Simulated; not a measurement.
# AsH+ (doublet): one geometry, many settings

What do other methods and options give for AsH+ (doublet) at this geometry, and how long do they take?

Method: the settings change from run to run; program: unnamed code, Gaussian basis.

8 further runs of the same task are left out: 4 that didn't finish, 4 set aside as unsound or not needed.

### Step 1. What is computed

The geometry is a PBE0/def2-TZVP stationary point (not a proven minimum) of the parent state, kept for this charge and spin. No spin-orbit coupling is included. The filled d shell of As may be among the frozen orbitals whatever the setting's name suggests; the logs give the count.

2 atoms, charge 1, spin multiplicity 2.

Atoms are counted from 1 here; the program's logs count them from 0.

Bond lengths: As1–H2 1.641 Å.

### Step 2. BCCD(T) on UHF/6-31G

The input, in.yaml:

```yaml
crystal:
  periodic: [false, false, false]
  atoms:
    - {symbol: As, position_ang: [0.000000, 0.000000, 0.000000]}
    - {symbol: H, position_ang: [0.000000, 0.000000, 1.641400]}
basis:
  gaussian: {orbitals: 6-31G, fitting: {mean_field: def2-universal-jkfit}}
total_charge: 1
magnetization: {spin_polarized: true, initial_magnetization: 1}
correlation: {method: bccd_t, electrons: outside_noble_gas}
scf: {omitted_lower_state_checks: [cluster_reference]}
```

Launch:

```
$ dft run in.yaml --threads 1 --pin off --events-out ev --progress --plain --max-ram 2393MiB
```

Standard output:

```text
Functional definition: HF
  name "HF"
  cite "Fock, Z. Phys. 61, 126 (1930) doi:10.1007/BF01340294"
  parent pbe
  exchange = exact_x
  correlation = 0
these checks for a lower state are left out or cut short: cluster_reference
284 factors; integrals over basis functions are off by at most 1.2e-1 eV
mean field evaluation 1: about -60791.9496 eV, gradient 5.2e0 eV
mean field evaluation 2: about -60792.0694 eV, gradient 1.7e0 eV
mean field evaluation 4: about -60792.0842 eV, gradient 2.4e-1 eV
mean field evaluation 8: about -60792.0871 eV, gradient 1.8e-1 eV
mean field evaluation 16: about -60791.8957 eV, gradient 1.5e0 eV
mean field -60792.08740148 eV, -2234.0680056476 hartree, gradient 1.9e-6 eV, S^2 0.756560; 4 other end points of the search recorded, 0 dependent functions left out
14 core orbitals not correlated: weight in the atoms' cores, before any rotation towards them, 1.000 or more for the frozen orbitals, at most 0.000 for the correlated occupied ones
reference -60792.08740148 eV, -2234.0680056476 hartree; 3, 2 occupied and 14, 15 virtual orbitals, 284 factors
second order -0.92682609 eV of doubles, -0.00000000 eV of singles
cycle   1  -1.19247241 eV  change   -2.7e-1 eV  update   5.1e-2
cycle   2  -1.35379389 eV  change   -1.6e-1 eV  update   2.3e-2
cycle   3  -1.35756287 eV  change   -3.8e-3 eV  update   5.1e-3
cycle   4  -1.35919311 eV  change   -1.6e-3 eV  update   2.6e-3
cycle   5  -1.35942954 eV  change   -2.4e-4 eV  update   1.1e-3
cycle   6  -1.35932244 eV  change    1.1e-4 eV  update   2.6e-4
cycle   7  -1.35955033 eV  change   -2.3e-4 eV  update   7.5e-5
cycle   8  -1.35949772 eV  change    5.3e-5 eV  update   2.6e-5
cycle   9  -1.35951978 eV  change   -2.2e-5 eV  update   8.7e-6
cycle  10  -1.35951674 eV  change    3.0e-6 eV  update   2.4e-6
perturbative correction -0.00880484 eV, -0.0003235718 hartree
Total energy: -60793.45572306 eV, -2234.1182905380 hartree
Checks for a lower state left out: cluster_reference
```

It took 0.39 s on 1 thread of Arm Neoverse V2, shared host.

From the report: ⟨S²⟩ of the determinant 0.757 (pure doublet: 0.75); correlation -1.3683 eV; largest double amplitude 0.12.

### Step 3. CCSD(T) on UHF/def2-mTZVP

The input, in.yaml:

```yaml
crystal:
  periodic: [false, false, false]
  atoms:
    - {symbol: As, position_ang: [0.000000, 0.000000, 0.000000]}
    - {symbol: H, position_ang: [0.000000, 0.000000, 1.641400]}
basis:
  gaussian: {orbitals: def2-mTZVP}
total_charge: 1
magnetization: {spin_polarized: true, initial_magnetization: 1}
correlation: {method: ccsd_t, electrons: outside_noble_gas}
output: {forces: true}
```

Same command.

Standard output:

```text
Functional definition: HF
  name "HF"
  cite "Fock, Z. Phys. 61, 126 (1930) doi:10.1007/BF01340294"
  parent pbe
  exchange = exact_x
  correlation = 0
410 factors; integrals over basis functions are off by at most 4.3e-4 eV
mean field evaluation 1: about -60801.2364 eV, gradient 6.4e0 eV
mean field evaluation 2: about -60801.2363 eV, gradient 6.4e0 eV
mean field evaluation 4: about -60801.5046 eV, gradient 9.6e-1 eV
mean field evaluation 8: about -60801.5112 eV, gradient 1.6e-6 eV
mean field evaluation 16: about -60801.5113 eV, gradient 7.7e-4 eV
mean field evaluation 32: about -60801.5112 eV, gradient 1.7e-6 eV
mean field evaluation 64: about -60799.4153 eV, gradient 2.5e-1 eV
mean field evaluation 96: about -60799.4170 eV, gradient 8.9e-2 eV
mean field -60801.51124793 eV, -2234.4143256169 hartree, gradient 1.7e-6 eV, S^2 0.760655; 6 other end points of the search recorded, 0 dependent functions left out
determinant -60801.51124793 eV, -2234.4143256169 hartree, with singles and doubles -60803.85532707 eV, -2234.5004689365 hartree
determinant -60799.64204134 eV, -2234.3456335416 hartree, with singles and doubles -60801.57574866 eV, -2234.4166959749 hartree
determinant -60799.41724251 eV, -2234.3373723370 hartree, with singles and doubles -60801.54609864 eV, -2234.4156063570 hartree
14 core orbitals not correlated: weight in the atoms' cores, before any rotation towards them, 1.000 or more for the frozen orbitals, at most 0.000 for the correlated occupied ones
reference -60801.51124793 eV, -2234.4143256169 hartree; 3, 2 occupied and 22, 23 virtual orbitals, 410 factors
second order -1.72402627 eV of doubles, -0.00000000 eV of singles
cycle   1  -2.32818806 eV  change   -8.4e-2 eV  update   1.1e-2
cycle   2  -2.33270813 eV  change   -4.5e-3 eV  update   3.0e-3
cycle   3  -2.33440217 eV  change   -1.7e-3 eV  update   9.3e-4
cycle   4  -2.33480059 eV  change   -4.0e-4 eV  update   3.1e-4
cycle   5  -2.33490941 eV  change   -1.1e-4 eV  update   1.4e-4
cycle   6  -2.33493891 eV  change   -2.9e-5 eV  update   5.3e-5
cycle   7  -2.33492676 eV  change    1.2e-5 eV  update   1.7e-5
cycle   8  -2.33492173 eV  change    5.0e-6 eV  update   4.7e-6
cycle   9  -2.33492162 eV  change    1.1e-7 eV  update   1.6e-6
cycle  10  -2.33492234 eV  change   -7.1e-7 eV  update   5.2e-7
cycle  11  -2.33492239 eV  change   -5.6e-8 eV  update   1.4e-7
perturbative correction -0.04584769 eV, -0.0016848717 hartree
the calculation of the forces begins
Total energy: -60803.89201802 eV, -2234.5018173038 hartree
Atom 0 at     0.000000     0.000000     0.000000 Å, force    -0.000000    -0.000000     1.234399 eV/Å
Atom 1 at     0.000000     0.000000     1.641400 Å, force    -0.000000     0.000000    -1.234399 eV/Å
Dipole moment:     0.000000     0.000000     0.153296 e Å
```

It took 1.4 s on 1 thread of Arm Neoverse V2, shared host.

From the report: ⟨S²⟩ of the determinant 0.761 (pure doublet: 0.75); correlation -2.3808 eV; T1 0.013; largest double amplitude 0.10.

### Step 4. MP2 on UHF/aug-cc-pVDZ

The input, in.yaml:

```yaml
crystal:
  periodic: [false, false, false]
  atoms:
    - {symbol: As, position_ang: [0.000000, 0.000000, 0.000000]}
    - {symbol: H, position_ang: [0.000000, 0.000000, 1.641400]}
basis:
  gaussian: {orbitals: aug-cc-pVDZ}
total_charge: 1
magnetization: {spin_polarized: true, initial_magnetization: 1}
correlation: {method: mp2, electrons: all}
accuracy: high
```

Launched as before.

Standard output:

```text
Functional definition: HF
  name "HF"
  cite "Fock, Z. Phys. 61, 126 (1930) doi:10.1007/BF01340294"
  parent pbe
  exchange = exact_x
  correlation = 0
765 factors; integrals over basis functions are off by at most 4.6e-9 eV
mean field evaluation 1: about -60800.6075 eV, gradient 5.4e0 eV
mean field evaluation 2: about -60800.6097 eV, gradient 5.4e0 eV
mean field evaluation 4: about -60800.9043 eV, gradient 3.9e-1 eV
mean field evaluation 8: about -60800.9072 eV, gradient 6.4e-4 eV
mean field evaluation 16: about -60800.9072 eV, gradient 3.0e-3 eV
mean field evaluation 32: about -60800.9072 eV, gradient 1.1e-8 eV
mean field -60800.90718412 eV, -2234.3921266813 hartree, gradient 1.1e-8 eV, S^2 0.761740; 4 other end points of the search recorded, 0 dependent functions left out
reference -60800.90718412 eV, -2234.3921266813 hartree; 17, 16 occupied and 28, 29 virtual orbitals, 765 factors
second order -2.58266601 eV of doubles, -0.00000000 eV of singles
Total energy: -60803.48985013 eV, -2234.4870379067 hartree
```

Wall time 1.1 s (1 thread of Arm Neoverse V2, shared host).

From the report: ⟨S²⟩ of the determinant 0.762 (pure doublet: 0.75).

### Step 5. CCSD(T) on ROHF/cc-pVTZ

The input, in.yaml:

```yaml
crystal:
  periodic: [false, false, false]
  atoms:
    - {symbol: As, position_ang: [0.000000, 0.000000, 0.000000]}
    - {symbol: H, position_ang: [0.000000, 0.000000, 1.641400]}
basis:
  gaussian: {orbitals: cc-pVTZ}
total_charge: 1
magnetization: {spin_polarized: false, initial_magnetization: 1}
correlation: {method: ccsd_t, electrons: outside_noble_gas}
accuracy: high
```

Launched as before.

Standard output:

```text
Functional definition: HF
  name "HF"
  cite "Fock, Z. Phys. 61, 126 (1930) doi:10.1007/BF01340294"
  parent pbe
  exchange = exact_x
  correlation = 0
714 factors; integrals over basis functions are off by at most 4.2e-9 eV
mean field evaluation 1: about -60802.4870 eV, gradient 7.5e0 eV
mean field evaluation 2: about -60802.4909 eV, gradient 7.5e0 eV
mean field evaluation 4: about -60802.7143 eV, gradient 5.7e-1 eV
mean field evaluation 8: about -60802.7161 eV, gradient 2.8e-4 eV
mean field evaluation 16: about -60802.7147 eV, gradient 5.7e-1 eV
mean field evaluation 32: about -60802.7080 eV, gradient 2.3e0 eV
mean field -60802.71605765 eV, -2234.4586015573 hartree, gradient 2.8e-8 eV, S^2 0.750000; 2 other end points of the search recorded, 0 dependent functions left out
mean field evaluation 64: about -60802.8006 eV, gradient 4.4e-1 eV
14 core orbitals not correlated: weight in the atoms' cores, before any rotation towards them, 1.000 or more for the frozen orbitals, at most 0.000 for the correlated occupied ones
reference -60802.71605765 eV, -2234.4586015573 hartree; 3, 2 occupied and 40, 41 virtual orbitals, 714 factors
second order -2.28259190 eV of doubles, -0.07306626 eV of singles
cycle   1  -2.77020254 eV  change   -4.1e-1 eV  update   5.3e-2
cycle   2  -2.94744665 eV  change   -1.8e-1 eV  update   2.2e-2
cycle   3  -2.95793525 eV  change   -1.0e-2 eV  update   5.7e-3
cycle   4  -2.95938850 eV  change   -1.5e-3 eV  update   1.7e-3
cycle   5  -2.95916704 eV  change    2.2e-4 eV  update   7.1e-4
cycle   6  -2.95909617 eV  change    7.1e-5 eV  update   2.6e-4
cycle   7  -2.95920811 eV  change   -1.1e-4 eV  update   9.2e-5
cycle   8  -2.95919642 eV  change    1.2e-5 eV  update   3.6e-5
cycle   9  -2.95918810 eV  change    8.3e-6 eV  update   1.4e-5
cycle  10  -2.95919442 eV  change   -6.3e-6 eV  update   4.0e-6
cycle  11  -2.95919433 eV  change    9.1e-8 eV  update   1.0e-6
cycle  12  -2.95919400 eV  change    3.2e-7 eV  update   2.7e-7
cycle  13  -2.95919393 eV  change    7.2e-8 eV  update   8.1e-8
cycle  14  -2.95919402 eV  change   -8.5e-8 eV  update   3.5e-8
cycle  15  -2.95919400 eV  change    2.1e-8 eV  update   1.8e-8
cycle  16  -2.95919411 eV  change   -1.1e-7 eV  update   6.3e-8
cycle  17  -2.95919414 eV  change   -2.8e-8 eV  update   2.4e-8
cycle  18  -2.95919414 eV  change   -3.8e-9 eV  update   6.5e-9
cycle  19  -2.95919414 eV  change   1.6e-10 eV  update   2.0e-9
cycle  20  -2.95919414 eV  change  -4.3e-10 eV  update  5.5e-10
perturbative correction -0.07564065 eV, -0.0027797425 hartree
Total energy: -60805.75089243 eV, -2234.5701296787 hartree
```

Wall time 1.9 s (1 thread of Arm Neoverse V2, shared host).

From the report: correlation -3.0348 eV; T1 0.020; largest double amplitude 0.09.

### Step 6. CCSD/cc-pVTZ

The input, in.yaml:

```yaml
crystal:
  periodic: [false, false, false]
  atoms:
    - {symbol: As, position_ang: [0.000000, 0.000000, 0.000000]}
    - {symbol: H, position_ang: [0.000000, 0.000000, 1.641400]}
basis:
  gaussian: {orbitals: cc-pVTZ}
total_charge: 1
magnetization: {spin_polarized: true, initial_magnetization: 1}
hamiltonian: {xc: {name: PBE}}
correlation: {method: ccsd, electrons: valence, diis_vectors: 12}
output: {forces: true}
```

Launched as before.

Standard output:

```text
Functional definition: PBE
  name "PBE"
  cite "Perdew, Burke & Ernzerhof, Phys. Rev. Lett. 77, 3865 (1996) doi:10.1103/PhysRevLett.77.3865"
  parent pbe
  parameter kappa = 0.804
  parameter beta = 0.06672455060314922
  exchange = pbe_x(kappa = kappa, mu = beta*pi^2/3)
  correlation = pbe_c(beta = beta)
361 factors; integrals over basis functions are off by at most 9.3e-4 eV
mean field evaluation 1: about -60837.6408 eV, gradient 8.4e0 eV
mean field evaluation 2: about -60837.6358 eV, gradient 8.4e0 eV
mean field evaluation 4: about -60838.1454 eV, gradient 1.8e0 eV
mean field evaluation 8: about -60838.1748 eV, gradient 1.2e-2 eV
mean field evaluation 16: about -60838.0639 eV, gradient 3.8e0 eV
mean field evaluation 32: about -60838.1748 eV, gradient 2.3e-6 eV
mean field -60838.17484460 eV, -2235.7616879430 hartree, gradient 2.2e-6 eV, S^2 0.752891; 7 other end points of the search recorded, 0 dependent functions left out
9 core orbitals not correlated: weight in the atoms' cores, before any rotation towards them, 1.000 or more for the frozen orbitals, at most 0.000 for the correlated occupied ones
reference -60802.33936689 eV, -2234.4447584272 hartree; 8, 7 occupied and 40, 41 virtual orbitals, 361 factors
second order -4.33984661 eV of doubles, -0.39847211 eV of singles
cycle   1  -4.72908239 eV  change   -4.6e-3 eV  update   5.7e-2
cycle   2  -4.93671842 eV  change   -2.1e-1 eV  update   2.1e-2
cycle   3  -4.95950563 eV  change   -2.3e-2 eV  update   8.6e-3
cycle   4  -4.96183441 eV  change   -2.3e-3 eV  update   2.5e-3
cycle   5  -4.96192670 eV  change   -9.2e-5 eV  update   7.7e-4
cycle   6  -4.96172262 eV  change    2.0e-4 eV  update   3.3e-4
cycle   7  -4.96182453 eV  change   -1.0e-4 eV  update   1.3e-4
cycle   8  -4.96185116 eV  change   -2.7e-5 eV  update   4.3e-5
cycle   9  -4.96183716 eV  change    1.4e-5 eV  update   1.6e-5
cycle  10  -4.96183759 eV  change   -4.2e-7 eV  update   5.6e-6
cycle  11  -4.96183922 eV  change   -1.6e-6 eV  update   1.3e-6
cycle  12  -4.96183886 eV  change    3.7e-7 eV  update   3.2e-7
the calculation of the forces begins
Total energy: -60807.30120574 eV, -2234.6271026419 hartree
Atom 0 at     0.000000     0.000000     0.000000 Å, force     0.000000    -0.000000     1.700362 eV/Å
Atom 1 at     0.000000     0.000000     1.641400 Å, force    -0.000000     0.000000    -1.700362 eV/Å
Dipole moment:     0.000000    -0.000000     0.144016 e Å
```

Run time: 6 s. Hardware: 1 thread of Arm Neoverse V2, shared host.

From the report: ⟨S²⟩ of the determinant 0.753 (pure doublet: 0.75); correlation -4.9618 eV; T1 0.012; largest double amplitude 0.09. The orbitals are Kohn-Sham ones, so correlation energy and T1 don't compare with those on Hartree-Fock orbitals.

### Step 7. CISD/6-31G*

The input, in.yaml:

```yaml
crystal:
  periodic: [false, false, false]
  atoms:
    - {symbol: As, position_ang: [0.000000, 0.000000, 0.000000]}
    - {symbol: H, position_ang: [0.000000, 0.000000, 1.641400]}
basis:
  gaussian: {orbitals: "6-31G*"}
total_charge: 1
magnetization: {spin_polarized: false, initial_magnetization: 1}
correlation: {active_space: {ras: {orbitals: [16, 1, 20], electrons: 33, max_holes: 2, max_particles: 2}, fixed_orbitals: true}}
scf: {lower_state_search: off}
output: {forces: true}
```

Same command.

Standard output:

```text
Functional definition: HF
  name "HF"
  cite "Fock, Z. Phys. 61, 126 (1930) doi:10.1007/BF01340294"
  parent pbe
  exchange = exact_x
  correlation = 0
these checks for a lower state are left out or cut short: starts, cluster_reference, orbital_swaps, neighbouring_geometries, increment
363 factors; integrals over basis functions are off by at most 7.6e-4 eV
mean field evaluation 1: about -60793.3611 eV, gradient 7.8e0 eV
mean field evaluation 2: about -60793.3731 eV, gradient 7.8e0 eV
mean field evaluation 4: about -60793.5434 eV, gradient 7.3e-1 eV
mean field evaluation 8: about -60793.5447 eV, gradient 3.5e-4 eV
mean field -60793.54473891 eV, -2234.1215618101 hartree, gradient 2.5e-6 eV, S^2 0.750000; 0 other end points of the search recorded, 0 dependent functions left out
reference -60793.54473891 eV, -2234.1215618101 hartree; 17, 16 occupied and 20, 21 virtual orbitals, 363 factors
state -60800.78297408 eV, -2234.3875620466 hartree
the calculation of the forces begins
Total energy: -60800.78297408 eV, -2234.3875620466 hartree
Atom 0 at     0.000000     0.000000     0.000000 Å, force    -0.000000    -0.000000     1.538606 eV/Å
Atom 1 at     0.000000     0.000000     1.641400 Å, force     0.000000     0.000000    -1.538606 eV/Å
Dipole moment:     0.000000     0.000000     0.153557 e Å
Checks for a lower state left out: starts, cluster_reference, orbital_swaps, neighbouring_geometries, increment
```

Wall time 50 s (1 thread of Arm Neoverse V2, shared host).

From the report: 71,073 determinants.

### Step 8. All runs side by side

Where basis and cores are those of an earlier FCI/cc-pVTZ run (-60805.7693 eV), and the state is the same kind, the miss against it is given.

```
                         level         correlated  functions  energy (eV)  from FCI (meV)    time
          BCCD(T) on UHF/6-31G  outside noble gas         31  -60793.4557                  0.39 s
     CCSD(T) on UHF/def2-mTZVP  outside noble gas         39  -60803.8920                   1.4 s
        MP2 on UHF/aug-cc-pVDZ                all         45  -60803.4899                   1.1 s
       CCSD(T) on ROHF/cc-pVTZ  outside noble gas         57  -60805.7509            18.4   1.9 s
CCSD/cc-pVTZ (on PBE orbitals)            valence         57  -60807.3012                     6 s
                   CISD/6-31G*                all         37  -60800.7830                    50 s
```

### Step 9. What came out

| quantity | value |
| --- | --- |
| runs | 6 |
| quickest | BCCD(T) on UHF/6-31G, 0.39 s |
| slowest | CISD/6-31G*, 50 s |

**Reading.** Total energies in different bases, with other cores or another treatment of relativity can't be set against each other. CISD/6-31G* took 127 times as long as BCCD(T) on UHF/6-31G; the jobs differ in more than the method.
